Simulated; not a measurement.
**TaH (singlet): one geometry, many settings at distance Ta1–H2 = 3.254 Å**

Aim: run TaH (singlet) at one geometry under a spread of methods and options, and see what each costs and gives.

Program: an electronic-structure code, Gaussian basis. Level of theory: the settings change from run to run. These are calculated values, not measurements.

24 further runs of the same task are left out: 2 for a known fault of the program, 18 that didn't finish, 4 set aside as unsound or not needed.

### 1 What is computed

The geometry derives from a PBE0/def2-TZVP stationary point (not a proven minimum). One bond is set to the value named and the two fragments are kept rigid. No spin-orbit coupling is included. Elements past krypton take def2 core potentials.

2 atoms, charge 0, spin multiplicity 1.

Atoms are counted from 1 here; the program's logs count them from 0.

No contacts short enough for the rule that draws bonds.

Geometry (Å):

```
Ta    0.00000    0.00000    0.00000
H     0.00000    0.00000    3.25400
```

### 2 HF/def2-SVP

Contents of in.yaml:

```yaml
crystal:
  periodic: [false, false, false]
  atoms:
    - {symbol: Ta, position_ang: [0.000000, 0.000000, 0.000000]}
    - {symbol: H, position_ang: [0.000000, 0.000000, 3.254000]}
basis:
  gaussian: {orbitals: def2-SVP, fitting: {mean_field: def2-universal-jkfit}}
magnetization: {spin_polarized: true, initial_magnetization: 0}
hamiltonian: {xc: hf}
scf: {lower_state_search: off}
output: {orbitals: {seedname: orbitals}}
```

On the command line:

```
$ dft run in.yaml --threads 1 --pin off --events-out ev --progress --plain --max-ram 2393MiB
```

Output:

```text
Functional definition: HF
  name "HF"
  cite "Fock, Z. Phys. 61, 126 (1930) doi:10.1007/BF01340294"
  parent pbe
  exchange = exact_x
  correlation = 0
these checks for a lower state are left out or cut short: stability, starts, cluster_reference, orbital_swaps, neighbouring_geometries, increment
245 factors; integrals over basis functions are off by at most 5.8e-1 eV
mean field evaluation 1: about -1537.6610 eV, gradient 1.5e1 eV
mean field evaluation 2: about -1538.6406 eV, gradient 1.6e1 eV
mean field evaluation 4: about -1541.1580 eV, gradient 1.2e0 eV
mean field evaluation 8: about -1541.2975 eV, gradient 3.5e-2 eV
mean field -1541.29749839 eV, -56.6416383368 hartree, gradient 2.8e-6 eV, S^2 0.000000; 0 other end points of the search recorded, 0 dependent functions left out
reference -1541.29749839 eV, -56.6416383368 hartree; 7, 7 occupied and 30, 30 virtual orbitals, 245 factors
Total energy: -1541.29749839 eV, -56.6416383368 hartree
Checks for a lower state left out: stability, starts, cluster_reference, orbital_swaps, neighbouring_geometries, increment
```

Wall time 0.09 s (1 thread of Arm Neoverse V2, shared host).

From the report: ⟨S²⟩ of the determinant 0.000 (pure singlet: 0.00).

### 3 NEVPT2(4,2)/def2-mTZVP

Contents of in.yaml:

```yaml
crystal:
  periodic: [false, false, false]
  atoms:
    - {symbol: Ta, position_ang: [0.000000, 0.000000, 0.000000]}
    - {symbol: H, position_ang: [0.000000, 0.000000, 3.254000]}
basis:
  gaussian: {orbitals: def2-mTZVP}
correlation: {method: sc_nevpt2, electrons: outside_noble_gas, active_space: {window: {electrons: 4, orbitals: 2}}}
```

Launched as before.

Output:

```text
Functional definition: HF
  name "HF"
  cite "Fock, Z. Phys. 61, 126 (1930) doi:10.1007/BF01340294"
  parent pbe
  exchange = exact_x
  correlation = 0
472 factors; integrals over basis functions are off by at most 1.9e-4 eV
mean field evaluation 1: about -1537.5889 eV, gradient 2.2e1 eV
mean field evaluation 2: about -1537.5916 eV, gradient 2.2e1 eV
mean field evaluation 4: about -1540.8286 eV, gradient 3.1e0 eV
mean field evaluation 8: about -1541.0884 eV, gradient 8.9e-1 eV
mean field evaluation 16: about -1541.1265 eV, gradient 2.8e-6 eV
mean field evaluation 32: about -1541.0602 eV, gradient 2.4e0 eV
mean field evaluation 64: about -1541.1265 eV, gradient 2.3e-5 eV
mean field evaluation 96: about -1540.8799 eV, gradient 3.3e0 eV
mean field evaluation 128: about -1541.1419 eV, gradient 5.6e-2 eV
mean field evaluation 160: about -1541.1461 eV, gradient 2.6e-1 eV
mean field evaluation 192: about -1541.1380 eV, gradient 1.0e-1 eV
mean field evaluation 224: about -1537.5670 eV, gradient 6.5e0 eV
mean field evaluation 256: about -1541.1471 eV, gradient 1.5e-1 eV
mean field evaluation 288: about -1539.9776 eV, gradient 2.5e-2 eV
mean field evaluation 320: about -1541.1265 eV, gradient 4.7e-3 eV
mean field -1541.14934606 eV, -56.6361938393 hartree, gradient 1.9e-6 eV, S^2 0.000000; 22 other end points of the search recorded, 0 dependent functions left out; unrestricted orbitals would lower it
reference -1541.14934606 eV, -56.6361938393 hartree; 7, 7 occupied and 32, 32 virtual orbitals, 472 factors
state -1541.14934606 eV, -56.6361938393 hartree
state -1541.14934606 eV, -56.6361938393 hartree; corrected -1542.59372642 eV, -56.6892738383 hartree
state -1541.13948667 eV, -56.6358315134 hartree
state -1541.13948667 eV, -56.6358315134 hartree; corrected -1542.60399223 eV, -56.6896510999 hartree
state -1541.13948667 eV, -56.6358315134 hartree; corrected -1542.60399223 eV, -56.6896510999 hartree
state -1541.12653558 eV, -56.6353555695 hartree
state -1541.12653558 eV, -56.6353555695 hartree; corrected -1542.52490513 eV, -56.6867447025 hartree
state -1541.13948667 eV, -56.6358315134 hartree; corrected -1542.60399223 eV, -56.6896510999 hartree
the orbitals are reached from a further start. From the first start the search ends at -1541.14934606 eV, -56.6361938393 hartree
WARN: 2 active orbitals are nearly empty or full. The corrections depend on them more than the energy does, and are more stable in an active space without them
WARN: the results are in doubt because another end's mean lies 0.010 eV lower, and its corrected mean 0.010 eV higher
Total energy: -1542.60399223 eV, -56.6896510999 hartree
In doubt: another end's mean lies 0.010 eV lower, and its corrected mean 0.010 eV higher
```

Run time: 1.4 s. Hardware: 1 thread of Arm Neoverse V2, shared host.

From the report: 1 determinant; active occupations 2.00, 2.00. Mind the lines of doubt at the end of the log.

### 4 HF/def2-SVP

Contents of in.yaml:

```yaml
crystal:
  periodic: [false, false, false]
  atoms:
    - {symbol: Ta, position_ang: [0.000000, 0.000000, 0.000000]}
    - {symbol: H, position_ang: [0.000000, 0.000000, 3.254000]}
basis:
  gaussian: {orbitals: def2-SVP}
magnetization: {spin_polarized: false}
hamiltonian: {xc: hf, pseudopotentials: {relativity: none}}
output: {orbitals: {seedname: orbitals}}
```

The command is unchanged.

Output:

```text
Functional definition: HF
  name "HF"
  cite "Fock, Z. Phys. 61, 126 (1930) doi:10.1007/BF01340294"
  parent pbe
  exchange = exact_x
  correlation = 0
368 factors; integrals over basis functions are off by at most 3.7e-4 eV
mean field evaluation 1: about -1537.6571 eV, gradient 2.2e1 eV
mean field evaluation 2: about -1537.6602 eV, gradient 2.2e1 eV
mean field evaluation 4: about -1540.9648 eV, gradient 3.4e0 eV
mean field evaluation 8: about -1541.2807 eV, gradient 6.3e-1 eV
mean field evaluation 16: about -1541.2970 eV, gradient 4.0e-5 eV
mean field evaluation 32: about -1541.2946 eV, gradient 7.9e-3 eV
mean field evaluation 64: about -1541.2509 eV, gradient 1.8e-1 eV
mean field evaluation 96: about -1530.1141 eV, gradient 6.2e0 eV
mean field evaluation 128: about -1540.6003 eV, gradient 7.9e0 eV
mean field evaluation 160: about -1541.2759 eV, gradient 9.7e-5 eV
mean field evaluation 192: about -1541.2703 eV, gradient 2.5e-1 eV
mean field evaluation 224: about -1541.2947 eV, gradient 6.9e-3 eV
mean field evaluation 256: about -1539.6207 eV, gradient 1.7e0 eV
mean field evaluation 288: about -1541.2186 eV, gradient 2.0e0 eV
mean field evaluation 320: about -1530.9251 eV, gradient 3.9e1 eV
mean field evaluation 352: about -1540.3184 eV, gradient 7.4e0 eV
mean field evaluation 384: about -1541.2968 eV, gradient 5.5e-2 eV
mean field -1541.30352791 eV, -56.6418599176 hartree, gradient 1.5e-6 eV, S^2 0.000000; 5 other end points of the search recorded, 0 dependent functions left out
reference -1541.30352791 eV, -56.6418599176 hartree; 7, 7 occupied and 30, 30 virtual orbitals, 368 factors
Total energy: -1541.30352791 eV, -56.6418599176 hartree
```

Wall time 0.54 s (1 thread of Arm Neoverse V2, shared host).

### 5 CCSDT(Q)/B on UHF/def2-SVP

Contents of in.yaml:

```yaml
crystal:
  periodic: [false, false, false]
  atoms:
    - {symbol: Ta, position_ang: [0.000000, 0.000000, 0.000000]}
    - {symbol: H, position_ang: [0.000000, 0.000000, 3.254000]}
basis:
  gaussian: {orbitals: def2-SVP}
magnetization: {spin_polarized: true, initial_magnetization: 0}
correlation: {method: ccsdt_q_b, electrons: outside_noble_gas}
scf: {lower_state_search: off}
```

The command is unchanged.

Output:

```text
Functional definition: HF
  name "HF"
  cite "Fock, Z. Phys. 61, 126 (1930) doi:10.1007/BF01340294"
  parent pbe
  exchange = exact_x
  correlation = 0
these checks for a lower state are left out or cut short: stability, starts, cluster_reference, orbital_swaps, neighbouring_geometries, increment
640 factors; integrals over basis functions are off by at most 2.2e-7 eV
mean field evaluation 1: about -1537.6571 eV, gradient 1.5e1 eV
mean field evaluation 2: about -1537.6602 eV, gradient 1.5e1 eV
mean field evaluation 4: about -1540.9648 eV, gradient 2.4e0 eV
mean field evaluation 8: about -1541.2968 eV, gradient 2.9e-1 eV
mean field evaluation 16: about -1541.2970 eV, gradient 2.3e-6 eV
mean field -1541.29699160 eV, -56.6416197127 hartree, gradient 2.3e-6 eV, S^2 0.000000; 0 other end points of the search recorded, 0 dependent functions left out
4 core orbitals not correlated: weight in the atoms' cores, before any rotation towards them, 1.000 or more for the frozen orbitals, at most 0.000 for the correlated occupied ones
reference -1541.29699160 eV, -56.6416197127 hartree; 3, 3 occupied and 30, 30 virtual orbitals, 640 factors
second order -2.30139691 eV of doubles, -0.00000000 eV of singles
cycle   1  -2.76499640 eV  change   -4.6e-1 eV  update   1.7e-1
cycle   2  -3.14121767 eV  change   -3.8e-1 eV  update   1.3e-1
cycle   3  -3.89573876 eV  change   -7.5e-1 eV  update   1.2e-1
cycle   4  -4.01501678 eV  change   -1.2e-1 eV  update   7.2e-2
cycle   5  -4.27964755 eV  change   -2.6e-1 eV  update   5.5e-2
cycle   6  -4.46154327 eV  change   -1.8e-1 eV  update   3.4e-2
cycle   7  -4.41280418 eV  change    4.9e-2 eV  update   2.4e-2
cycle   8  -4.47333615 eV  change   -6.1e-2 eV  update   2.1e-2
cycle   9  -4.52625816 eV  change   -5.3e-2 eV  update   1.5e-2
cycle  10  -4.53577838 eV  change   -9.5e-3 eV  update   1.1e-2
cycle  11  -4.53898355 eV  change   -3.2e-3 eV  update   8.9e-3
cycle  12  -4.55070340 eV  change   -1.2e-2 eV  update   7.9e-3
cycle  13  -4.55234145 eV  change   -1.6e-3 eV  update   6.4e-3
cycle  14  -4.55489080 eV  change   -2.5e-3 eV  update   5.5e-3
cycle  15  -4.55829191 eV  change   -3.4e-3 eV  update   4.6e-3
cycle  16  -4.56000375 eV  change   -1.7e-3 eV  update   4.0e-3
cycle  17  -4.56216432 eV  change   -2.2e-3 eV  update   3.4e-3
cycle  18  -4.56485041 eV  change   -2.7e-3 eV  update   2.7e-3
cycle  19  -4.56643640 eV  change   -1.6e-3 eV  update   2.4e-3
cycle  20  -4.56866692 eV  change   -2.2e-3 eV  update   2.2e-3
cycle  21  -4.56994588 eV  change   -1.3e-3 eV  update   2.1e-3
cycle  22  -4.57040860 eV  change   -4.6e-4 eV  update   1.9e-3
cycle  23  -4.56975285 eV  change    6.6e-4 eV  update   1.7e-3
cycle  24  -4.56852377 eV  change    1.2e-3 eV  update   1.6e-3
cycle  25  -4.56781088 eV  change    7.1e-4 eV  update   1.4e-3
cycle  26  -4.56708809 eV  change    7.2e-4 eV  update   1.3e-3
cycle  27  -4.56678740 eV  change    3.0e-4 eV  update   1.1e-3
cycle  28  -4.56616926 eV  change    6.2e-4 eV  update   9.7e-4
cycle  29  -4.56553310 eV  change    6.4e-4 eV  update   8.8e-4
cycle  30  -4.56505770 eV  change    4.8e-4 eV  update   7.9e-4
cycle  31  -4.56480934 eV  change    2.5e-4 eV  update   7.0e-4
cycle  32  -4.56506530 eV  change   -2.6e-4 eV  update   6.2e-4
cycle  33  -4.56555329 eV  change   -4.9e-4 eV  update   5.4e-4
cycle  34  -4.56589821 eV  change   -3.4e-4 eV  update   4.5e-4
cycle  35  -4.56601293 eV  change   -1.1e-4 eV  update   3.6e-4
cycle  36  -4.56606855 eV  change   -5.6e-5 eV  update   3.0e-4
cycle  37  -4.56627422 eV  change   -2.1e-4 eV  update   2.7e-4
cycle  38  -4.56686406 eV  change   -5.9e-4 eV  update   2.3e-4
cycle  39  -4.56726418 eV  change   -4.0e-4 eV  update   1.9e-4
cycle  40  -4.56746171 eV  change   -2.0e-4 eV  update   1.6e-4
cycle  41  -4.56754368 eV  change   -8.2e-5 eV  update   1.4e-4
cycle  42  -4.56752141 eV  change    2.2e-5 eV  update   1.3e-4
cycle  43  -4.56748221 eV  change    3.9e-5 eV  update   1.2e-4
cycle  44  -4.56743163 eV  change    5.1e-5 eV  update   1.1e-4
cycle  45  -4.56736986 eV  change    6.2e-5 eV  update   9.2e-5
cycle  46  -4.56738537 eV  change   -1.6e-5 eV  update   7.0e-5
cycle  47  -4.56734143 eV  change    4.4e-5 eV  update   5.6e-5
cycle  48  -4.56732175 eV  change    2.0e-5 eV  update   4.5e-5
cycle  49  -4.56731847 eV  change    3.3e-6 eV  update   3.6e-5
cycle  50  -4.56734272 eV  change   -2.4e-5 eV  update   3.1e-5
cycle  51  -4.56737321 eV  change   -3.0e-5 eV  update   2.3e-5
cycle  52  -4.56740417 eV  change   -3.1e-5 eV  update   1.9e-5
cycle  53  -4.56742150 eV  change   -1.7e-5 eV  update   1.6e-5
cycle  54  -4.56744001 eV  change   -1.9e-5 eV  update   1.4e-5
cycle  55  -4.56744483 eV  change   -4.8e-6 eV  update   1.1e-5
cycle  56  -4.56743924 eV  change    5.6e-6 eV  update   8.9e-6
cycle  57  -4.56744080 eV  change   -1.6e-6 eV  update   7.5e-6
cycle  58  -4.56743951 eV  change    1.3e-6 eV  update   7.3e-6
cycle  59  -4.56743917 eV  change    3.4e-7 eV  update   7.3e-6
cycle  60  -4.56743800 eV  change    1.2e-6 eV  update   7.2e-6
cycle  61  -4.56743962 eV  change   -1.6e-6 eV  update   7.2e-6
cycle  62  -4.56743985 eV  change   -2.3e-7 eV  update   7.0e-6
cycle  63  -4.56744146 eV  change   -1.6e-6 eV  update   6.8e-6
cycle  64  -4.56744147 eV  change   -1.4e-8 eV  update   6.6e-6
cycle  65  -4.56744084 eV  change    6.3e-7 eV  update   6.4e-6
cycle  66  -4.56743623 eV  change    4.6e-6 eV  update   6.2e-6
cycle  67  -4.56743180 eV  change    4.4e-6 eV  update   5.9e-6
cycle  68  -4.56743103 eV  change    7.7e-7 eV  update   5.7e-6
cycle  69  -4.56743395 eV  change   -2.9e-6 eV  update   5.3e-6
cycle  70  -4.56743324 eV  change    7.1e-7 eV  update   4.3e-6
cycle  71  -4.56743351 eV  change   -2.7e-7 eV  update   4.0e-6
cycle  72  -4.56743073 eV  change    2.8e-6 eV  update   3.6e-6
cycle  73  -4.56742730 eV  change    3.4e-6 eV  update   3.3e-6
cycle   1  -4.56742752 eV  update   3.0e-6
cycle   2  -4.56742808 eV  change   -5.7e-7 eV  update   3.0e-6
cycle   3  -4.56742848 eV  change   -4.0e-7 eV  update   2.9e-6
cycle   4  -4.56742839 eV  change    8.3e-8 eV  update   2.9e-6
cycle   5  -4.56742845 eV  change   -5.4e-8 eV  update   2.9e-6
cycle   6  -4.56742918 eV  change   -7.3e-7 eV  update   2.9e-6
cycle   7  -4.56742889 eV  change    2.8e-7 eV  update   2.8e-6
cycle   8  -4.56742869 eV  change    2.0e-7 eV  update   2.6e-6
cycle   9  -4.56742891 eV  change   -2.1e-7 eV  update   2.3e-6
cycle  10  -4.56742951 eV  change   -6.1e-7 eV  update   1.7e-6
cycle  11  -4.56743048 eV  change   -9.7e-7 eV  update   1.3e-6
cycle  12  -4.56743148 eV  change   -1.0e-6 eV  update   1.1e-6
cycle  13  -4.56743248 eV  change   -1.0e-6 eV  update   8.9e-7
cycle  14  -4.56743313 eV  change   -6.4e-7 eV  update   7.6e-7
cycle  15  -4.56743346 eV  change   -3.3e-7 eV  update   7.2e-7
cycle  16  -4.56743357 eV  change   -1.1e-7 eV  update   6.9e-7
cycle  17  -4.56743365 eV  change   -7.7e-8 eV  update   6.9e-7
cycle  18  -4.56743362 eV  change    2.4e-8 eV  update   6.8e-7
cycle  19  -4.56743369 eV  change   -7.0e-8 eV  update   6.9e-7
cycle  20  -4.56743373 eV  change   -3.4e-8 eV  update   6.8e-7
cycle  21  -4.56743361 eV  change    1.1e-7 eV  update   6.8e-7
cycle  22  -4.56743367 eV  change   -5.8e-8 eV  update   6.7e-7
cycle  23  -4.56743371 eV  change   -4.3e-8 eV  update   6.7e-7
cycle  24  -4.56743365 eV  change    6.0e-8 eV  update   6.7e-7
cycle  25  -4.56743357 eV  change    8.6e-8 eV  update   6.7e-7
cycle  26  -4.56743358 eV  change   -8.9e-9 eV  update   6.7e-7
cycle  27  -4.56743359 eV  change   -1.3e-8 eV  update   6.7e-7
cycle  28  -4.56743371 eV  change   -1.2e-7 eV  update   6.7e-7
cycle  29  -4.56743395 eV  change   -2.4e-7 eV  update   6.7e-7
cycle  30  -4.56743412 eV  change   -1.6e-7 eV  update   6.6e-7
cycle  31  -4.56743408 eV  change    3.4e-8 eV  update   6.3e-7
cycle  32  -4.56743425 eV  change   -1.7e-7 eV  update   6.1e-7
cycle  33  -4.56743436 eV  change   -1.1e-7 eV  update   5.9e-7
cycle  34  -4.56743437 eV  change   -1.4e-8 eV  update   5.9e-7
cycle  35  -4.56743436 eV  change    1.1e-8 eV  update   5.9e-7
cycle  36  -4.56743439 eV  change   -3.1e-8 eV  update   5.9e-7
cycle  37  -4.56743447 eV  change   -7.7e-8 eV  update   5.9e-7
cycle  38  -4.56743437 eV  change    9.9e-8 eV  update   5.9e-7
cycle  39  -4.56743426 eV  change    1.1e-7 eV  update   5.9e-7
cycle  40  -4.56743420 eV  change    6.1e-8 eV  update   5.8e-7
cycle  41  -4.56743411 eV  change    8.5e-8 eV  update   5.8e-7
cycle  42  -4.56743402 eV  change    8.6e-8 eV  update   5.8e-7
cycle  43  -4.56743388 eV  change    1.5e-7 eV  update   5.7e-7
cycle  44  -4.56743354 eV  change    3.4e-7 eV  update   5.6e-7
cycle  45  -4.56743332 eV  change    2.2e-7 eV  update   5.4e-7
cycle  46  -4.56743308 eV  change    2.3e-7 eV  update   5.3e-7
perturbative correction -0.12679742 eV, -0.0046597194 hartree
WARN: these amplitudes may be one of several solutions (largest doubles amplitude 0.58, level shift 0.00 eV)
Total energy: -1545.99122211 eV, -56.8141295020 hartree
Checks for a lower state left out: stability, starts, cluster_reference, orbital_swaps, neighbouring_geometries, increment
```

Wall time 26 s (1 thread of Arm Neoverse V2, shared host).

From the report: ⟨S²⟩ of the determinant 0.000 (pure singlet: 0.00); correlation -4.6942 eV; T1 0.175; largest double amplitude 0.58. The report flags that the cluster equations may have other roots.

(Continued in part 2 of 2.)
